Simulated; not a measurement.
# C2H8AlFSi: single points with varied inputs

Aim: run C2H8AlFSi under a spread of inputs, and see what each costs and gives.

Program: an electronic-structure code, Gaussian basis. Level of theory: the settings change from run to run. These are calculated values, not measurements.

## (1) The geometry

An earlier PBE0-D4 in a triple-zeta def2 set relaxation fixed the geometry.

13 atoms, charge 0, spin multiplicity 1.

Atoms are counted from 1 here; the program's logs count them from 0.

Bond lengths: C1–Si2 1.873 Å, C1–H6 1.094 Å, C1–H7 1.092 Å, C1–H8 1.093 Å, Si2–C3 1.871 Å, Si2–H9 1.492 Å, Si2–H10 1.491 Å, C3–Al4 1.932 Å, C3–H11 1.097 Å, C3–H12 1.096 Å, Al4–F5 1.653 Å, Al4–H13 1.579 Å. Angles: Si2–C1–H6 111.7°, Si2–C1–H7 110.8°, Si2–C1–H8 110.8°, H6–C1–H7 107.7°, H6–C1–H8 107.7°, H7–C1–H8 107.9°, C1–Si2–C3 111.0°, C1–Si2–H9 109.2°, C1–Si2–H10 109.2°, C3–Si2–H9 109.1°, C3–Si2–H10 110.9°, H9–Si2–H10 107.3°, Si2–C3–Al4 114.6°, Si2–C3–H11 107.6°, Si2–C3–H12 108.6°, Al4–C3–H11 109.1°, Al4–C3–H12 108.8°, H11–C3–H12 107.9° and more.

Geometry (Å):

```xyz
13
C2H8AlFSi
C    -1.8229   -0.4565    0.0063
Si   -0.0923   -1.1506   -0.1676
C     1.1721    0.0022    0.5902
Al    1.2848    1.7385   -0.2502
F     2.4796    1.9962   -1.3629
H    -1.9247    0.5078   -0.4993
H    -2.5595   -1.1380   -0.4254
H    -2.0783   -0.3091    1.0589
H     0.2201   -1.3339   -1.6153
H    -0.0361   -2.4963    0.4714
H     0.9113    0.1321    1.6479
H     2.1554   -0.4787    0.5422
H     0.3109    2.9516    0.0187
```

## (2) HSE06/6-31G*

File in.yaml:

```yaml
crystal:
  periodic: [false, false, false]
  atoms:
    - {symbol: C, position_ang: [-1.822874, -0.456526, 0.006345]}
    - {symbol: Si, position_ang: [-0.092258, -1.150591, -0.167639]}
    - {symbol: C, position_ang: [1.172067, 0.002156, 0.590174]}
    - {symbol: Al, position_ang: [1.284757, 1.738476, -0.250213]}
    - {symbol: F, position_ang: [2.479624, 1.996187, -1.362909]}
    - {symbol: H, position_ang: [-1.924718, 0.507763, -0.499264]}
    - {symbol: H, position_ang: [-2.559459, -1.137975, -0.425366]}
    - {symbol: H, position_ang: [-2.078314, -0.309068, 1.058851]}
    - {symbol: H, position_ang: [0.220051, -1.333859, -1.615327]}
    - {symbol: H, position_ang: [-0.036134, -2.496322, 0.471439]}
    - {symbol: H, position_ang: [0.911335, 0.132097, 1.647922]}
    - {symbol: H, position_ang: [2.155429, -0.478731, 0.542184]}
    - {symbol: H, position_ang: [0.310896, 2.951596, 0.018702]}
basis:
  gaussian: {orbitals: "6-31G*"}
hamiltonian: {xc: {name: HSE06}}
```

Launch:

```bash
dft run in.yaml --threads 4 --pin off --events-out ev --progress --plain --max-ram 10444MiB
```

The program printed:

```text
Functional definition: HSE06
  name "HSE06"
  cite "Heyd, Scuseria & Ernzerhof, J. Chem. Phys. 118, 8207 (2003) doi:10.1063/1.1564060"
  cite "Krukau, Vydrov, Izmaylov & Scuseria, J. Chem. Phys. 125, 224106 (2006) doi:10.1063/1.2404663"
  cite "Heyd & Scuseria, J. Chem. Phys. 120, 7274 (2004) doi:10.1063/1.1668634"
  cite "Ernzerhof & Perdew, J. Chem. Phys. 109, 3313 (1998) doi:10.1063/1.476928"
  cite "Perdew, Burke & Ernzerhof, Phys. Rev. Lett. 77, 3865 (1996) doi:10.1103/PhysRevLett.77.3865"
  parent pbe
  parameter a = 0.25
  parameter omega = 0.11/bohr
  # The whole range is PBE's own exchange, as in plane waves. The composition of these papers is wPBEh.
  exchange = pbe_x - a*pbe_x_sr(omega) + a*exact_x_sr(omega)
  correlation = pbe_c
995 factors; integrals over basis functions are off by at most 9.1e-4 eV
145 factors; integrals over basis functions are off by at most 2.7e-7 eV
mean field evaluation 1: about -19375.5199 eV, gradient 6.6e1 eV
mean field evaluation 2: about -19367.8637 eV, gradient 8.6e1 eV
mean field evaluation 4: about -19384.6790 eV, gradient 4.1e0 eV
mean field evaluation 8: about -19384.9399 eV, gradient 3.6e-1 eV
mean field evaluation 16: about -19384.9403 eV, gradient 2.3e-5 eV
mean field -19384.94028752 eV, -712.3834159818 hartree, gradient 2.3e-5 eV, S^2 0.000000; 0 other end points of the search recorded, 0 dependent functions left out
reference -19384.94033702 eV, -712.3834178010 hartree; 28, 28 occupied and 71, 71 virtual orbitals, 995 factors
Total energy: -19384.94033702 eV, -712.3834178010 hartree
```

Run time: 1.6 s. Hardware: 4 threads of Arm Neoverse V1, shared host.

## (3) HF/STO-3G

Changes to in.yaml since step 2:

```diff
@@ -17,3 +17,4 @@
 basis:
-  gaussian: {orbitals: "6-31G*"}
-hamiltonian: {xc: {name: HSE06}}
+  gaussian: {orbitals: STO-3G}
+hamiltonian: {xc: {name: HF}}
+output: {forces: true}
```

The command is unchanged.

The program printed:

```text
Functional definition: HF
  name "HF"
  cite "Fock, Z. Phys. 61, 126 (1930) doi:10.1007/BF01340294"
  parent pbe
  exchange = exact_x
  correlation = 0
514 factors; integrals over basis functions are off by at most 7.7e-5 eV
mean field evaluation 1: about -19105.5362 eV, gradient 2.2e1 eV
mean field evaluation 2: about -19105.6425 eV, gradient 2.2e1 eV
mean field evaluation 4: about -19108.0067 eV, gradient 1.4e0 eV
mean field evaluation 8: about -19108.0168 eV, gradient 2.1e-2 eV
mean field -19108.01684171 eV, -702.2066670539 hartree, gradient 2.3e-5 eV, S^2 0.000000; 0 other end points of the search recorded, 0 dependent functions left out
the calculation of the forces begins
reference -19108.01684171 eV, -702.2066670539 hartree; 28, 28 occupied and 13, 13 virtual orbitals, 514 factors
Total energy: -19108.01684171 eV, -702.2066670539 hartree
Atom 0 at    -1.822874    -0.456526     0.006345 Å, force    -0.130925     0.020657    -0.009094 eV/Å
Atom 1 at    -0.092258    -1.150591    -0.167639 Å, force     0.639189    -1.560914    -0.793378 eV/Å
Atom 2 at     1.172067     0.002156     0.590174 Å, force     0.008262     0.737572    -0.167360 eV/Å
Atom 3 at     1.284757     1.738476    -0.250213 Å, force    -0.238119     1.305297    -0.357550 eV/Å
Atom 4 at     2.479624     1.996187    -1.362909 Å, force    -1.186503    -0.326403     1.140081 eV/Å
Atom 5 at    -1.924718     0.507763    -0.499264 Å, force     0.004578    -0.433463     0.238933 eV/Å
Atom 6 at    -2.559459    -1.137975    -0.425366 Å, force     0.250819     0.333548     0.205217 eV/Å
Atom 7 at    -2.078314    -0.309068     1.058851 Å, force     0.050782    -0.047945    -0.482965 eV/Å
Atom 8 at     0.220051    -1.333859    -1.615327 Å, force    -0.450752     0.224972     1.691519 eV/Å
Atom 9 at    -0.036134    -2.496322     0.471439 Å, force    -0.122351     1.573715    -0.739412 eV/Å
Atom 10 at     0.911335     0.132097     1.647922 Å, force     0.336609    -0.153799    -0.586357 eV/Å
Atom 11 at     2.155429    -0.478731     0.542184 Å, force    -0.578631     0.218376     0.192604 eV/Å
Atom 12 at     0.310896     2.951596     0.018702 Å, force     1.417042    -1.891615    -0.332238 eV/Å
Dipole moment:    -0.079237     0.003276     0.190210 e Å
```

Run time: 0.25 s. Hardware: 4 threads of Arm Neoverse V1, shared host.

Largest force 2.387 eV/Å, dipole 0.99 D.

## (4) B97M-V/pcseg-2

Options: atoms shaken by 0.03 Å, density fitting with cc-pVTZ-jkfit.

File in.yaml:

```yaml
crystal:
  periodic: [false, false, false]
  atoms:
    - {symbol: C, position_ang: [-1.824293, -0.508977, 0.065999]}
    - {symbol: Si, position_ang: [-0.073337, -1.120296, -0.158528]}
    - {symbol: C, position_ang: [1.165712, 0.003509, 0.603500]}
    - {symbol: Al, position_ang: [1.250328, 1.754613, -0.280861]}
    - {symbol: F, position_ang: [2.444297, 1.937143, -1.389903]}
    - {symbol: H, position_ang: [-1.969121, 0.484054, -0.476606]}
    - {symbol: H, position_ang: [-2.586857, -1.152690, -0.486260]}
    - {symbol: H, position_ang: [-2.116773, -0.276831, 1.065818]}
    - {symbol: H, position_ang: [0.159787, -1.359932, -1.631215]}
    - {symbol: H, position_ang: [-0.074587, -2.495160, 0.530132]}
    - {symbol: H, position_ang: [0.868614, 0.133510, 1.620845]}
    - {symbol: H, position_ang: [2.150674, -0.450702, 0.548382]}
    - {symbol: H, position_ang: [0.240247, 2.972060, 0.014421]}
basis:
  gaussian: {orbitals: pcseg-2, fitting: {mean_field: cc-pVTZ-jkfit}}
hamiltonian: {xc: {name: B97M-V}}
```

Launched as before.

The program printed:

```text
Functional definition: B97M-V
  name "B97M-V"
  cite "Mardirossian & Head-Gordon, J. Chem. Phys. 142, 074111 (2015) doi:10.1063/1.4907719"
  cite "Becke, J. Chem. Phys. 107, 8554 (1997) doi:10.1063/1.475007"
  cite "Vydrov & Van Voorhis, J. Chem. Phys. 133, 244103 (2010) doi:10.1063/1.3521275"
  # Of w^i u^j: cxij and so on, Table III.
  parameter cx00 = 1.000
  parameter cx01 = 1.308
  parameter cx02 = 1.901
  parameter cx10 = 0.416
  parameter cx11 = 3.070
  parameter css00 = 1.000
  parameter css02 = -1.855
  parameter css10 = -5.668
  parameter css32 = -20.497
  parameter css42 = -20.364
  parameter cos00 = 1.000
  parameter cos01 = 1.573
  parameter cos03 = -6.298
  parameter cos10 = 2.535
  parameter cos32 = -6.427
  parameter b = 6.0
  parameter c = 0.01
  gx(w, u) = cx00 + cx01*u + cx02*u^2 + (cx10 + cx11*u)*w
  gss(w, u) = css00 + css02*u^2 + css10*w + (css32*w^3 + css42*w^4)*u^2
  gos(w, u) = cos00 + cos01*u + cos03*u^3 + cos10*w + cos32*w^3*u^2
  exchange = spin_sum(e_x_unif_s*gx(b97_w, b97_u_x))
  correlation = spin_sum(e_c_pw_mod_same_spin*gss(b97_w, b97_u_same))
      + integral(e_c_pw_mod_opposite_spin*gos(b97_w_opposite, b97_u_opposite)) + vv10(b, c)
719 factors; integrals over basis functions are off by at most 8.2e-1 eV
mean field evaluation 1: about -19380.7516 eV, gradient 8.5e1 eV
mean field evaluation 2: about -19357.9002 eV, gradient 1.2e2 eV
mean field evaluation 4: about -19396.1074 eV, gradient 9.3e0 eV
mean field evaluation 8: about -19396.2799 eV, gradient 3.2e-1 eV
mean field evaluation 16: about -19396.2801 eV, gradient 2.7e-5 eV
mean field -19396.28009304 eV, -712.8001461483 hartree, gradient 3.2e-5 eV, S^2 0.000000; 0 other end points of the search recorded, 0 dependent functions left out
reference -19396.28018966 eV, -712.8001496992 hartree; 28, 28 occupied and 242, 242 virtual orbitals, 719 factors
Total energy: -19396.28018966 eV, -712.8001496992 hartree
```

Run time: 11 s. Hardware: 4 threads of Arm Neoverse V1, shared host.

## (5) PBE-QIDH/def2-SVPD

Options: atoms shaken by 0.15 Å, a grid of angular degree 11.

File in.yaml:

```yaml
crystal:
  periodic: [false, false, false]
  atoms:
    - {symbol: C, position_ang: [-2.003293, -0.659173, -0.115136]}
    - {symbol: Si, position_ang: [-0.283294, -1.193861, -0.198440]}
    - {symbol: C, position_ang: [1.167441, -0.093626, 0.535023]}
    - {symbol: Al, position_ang: [1.339438, 1.521295, 0.062440]}
    - {symbol: F, position_ang: [2.447121, 1.908545, -1.317814]}
    - {symbol: H, position_ang: [-1.994924, 0.503892, -0.843676]}
    - {symbol: H, position_ang: [-2.521367, -1.153558, -0.571018]}
    - {symbol: H, position_ang: [-1.968518, -0.413031, 1.132516]}
    - {symbol: H, position_ang: [0.292503, -1.272203, -1.544266]}
    - {symbol: H, position_ang: [0.200851, -2.435980, 0.551110]}
    - {symbol: H, position_ang: [1.119289, -0.030013, 1.284183]}
    - {symbol: H, position_ang: [2.149158, -0.381638, 0.345319]}
    - {symbol: H, position_ang: [0.390975, 3.153420, 0.077464]}
basis:
  gaussian: {orbitals: def2-SVPD, final_grid: {core_spheres: 5, valence_spheres: 4, degree: 11}}
hamiltonian: {xc: {name: PBE-QIDH}}
output: {forces: true}
```

The command is unchanged.

The program printed:

```text
Functional definition: PBE-QIDH
  name "PBE-QIDH"
  cite "Brémond, Sancho-García, Pérez-Jiménez & Adamo, J. Chem. Phys. 141, 031101 (2014) doi:10.1063/1.4890314"
  cite "Perdew, Burke & Ernzerhof, Phys. Rev. Lett. 77, 3865 (1996) doi:10.1103/PhysRevLett.77.3865"
  parameter a = 3^(-1/3)
  parameter c = 1/3
  exchange = (1 - a)*pbe_x + a*exact_x
  correlation = (1 - c)*pbe_c + c*(mp2_os + mp2_ss)
1701 factors; integrals over basis functions are off by at most 9.7e-4 eV
mean field evaluation 1: about -19348.1800 eV, gradient 5.7e1 eV
mean field evaluation 2: about -19348.2616 eV, gradient 5.6e1 eV
mean field evaluation 4: about -19355.1648 eV, gradient 5.5e0 eV
mean field evaluation 8: about -19355.2359 eV, gradient 2.5e-1 eV
mean field evaluation 16: about -19355.2361 eV, gradient 9.5e-5 eV
mean field -19355.23610262 eV, -711.2918073212 hartree, gradient 6.6e-6 eV, S^2 0.000000; 0 other end points of the search recorded, 0 dependent functions left out
13 core orbitals not correlated: weight in the atoms' cores, before any rotation towards them, 1.000 or more for the frozen orbitals, at most 0.000 for the correlated occupied ones
reference -19355.23612488 eV, -711.2918081390 hartree; 15, 15 occupied and 147, 147 virtual orbitals, 1701 factors
second order -21.05781376 eV of doubles, -0.00000000 eV of singles
the calculation of the forces begins
Total energy: -19362.25539613 eV, -711.5497615997 hartree
Atom 0 at    -2.003293    -0.659173    -0.115136 Å, force    12.221607    15.724780    10.361029 eV/Å
Atom 1 at    -0.283294    -1.193861    -0.198440 Å, force     4.331517    -0.720041     0.112999 eV/Å
Atom 2 at     1.167441    -0.093626     0.535023 Å, force    -0.994260    -6.087356   -31.204337 eV/Å
Atom 3 at     1.339438     1.521295     0.062440 Å, force     0.445985     8.901012    -5.016325 eV/Å
Atom 4 at     2.447121     1.908545    -1.317814 Å, force    -1.138095    -0.694316     1.917241 eV/Å
Atom 5 at    -1.994924     0.503892    -0.843676 Å, force    -0.054174    -3.546398     2.780623 eV/Å
Atom 6 at    -2.521367    -1.153558    -0.571018 Å, force   -11.946049   -10.892832    -8.482755 eV/Å
Atom 7 at    -1.968518    -0.413031     1.132516 Å, force    -1.536580    -0.707938    -3.812619 eV/Å
Atom 8 at     0.292503    -1.272203    -1.544266 Å, force    -0.340541    -0.352604    -0.649481 eV/Å
Atom 9 at     0.200851    -2.435980     0.551110 Å, force    -1.091126     0.140164    -0.389260 eV/Å
Atom 10 at     1.119289    -0.030013     1.284183 Å, force    -2.782208     2.024373    34.879738 eV/Å
Atom 11 at     2.149158    -0.381638     0.345319 Å, force     1.808817    -1.608188    -1.003341 eV/Å
Atom 12 at     0.390975     3.153420     0.077464 Å, force     1.075107    -2.180655     0.506490 eV/Å
Dipole moment:    -0.505451    -0.517957     0.652368 e Å
```

It took 7 s on 4 threads of Arm Neoverse V1, shared host; peak memory 0.62 GiB.

Largest force 35.049 eV/Å, dipole 4.68 D.

[end of part 1 of 2]
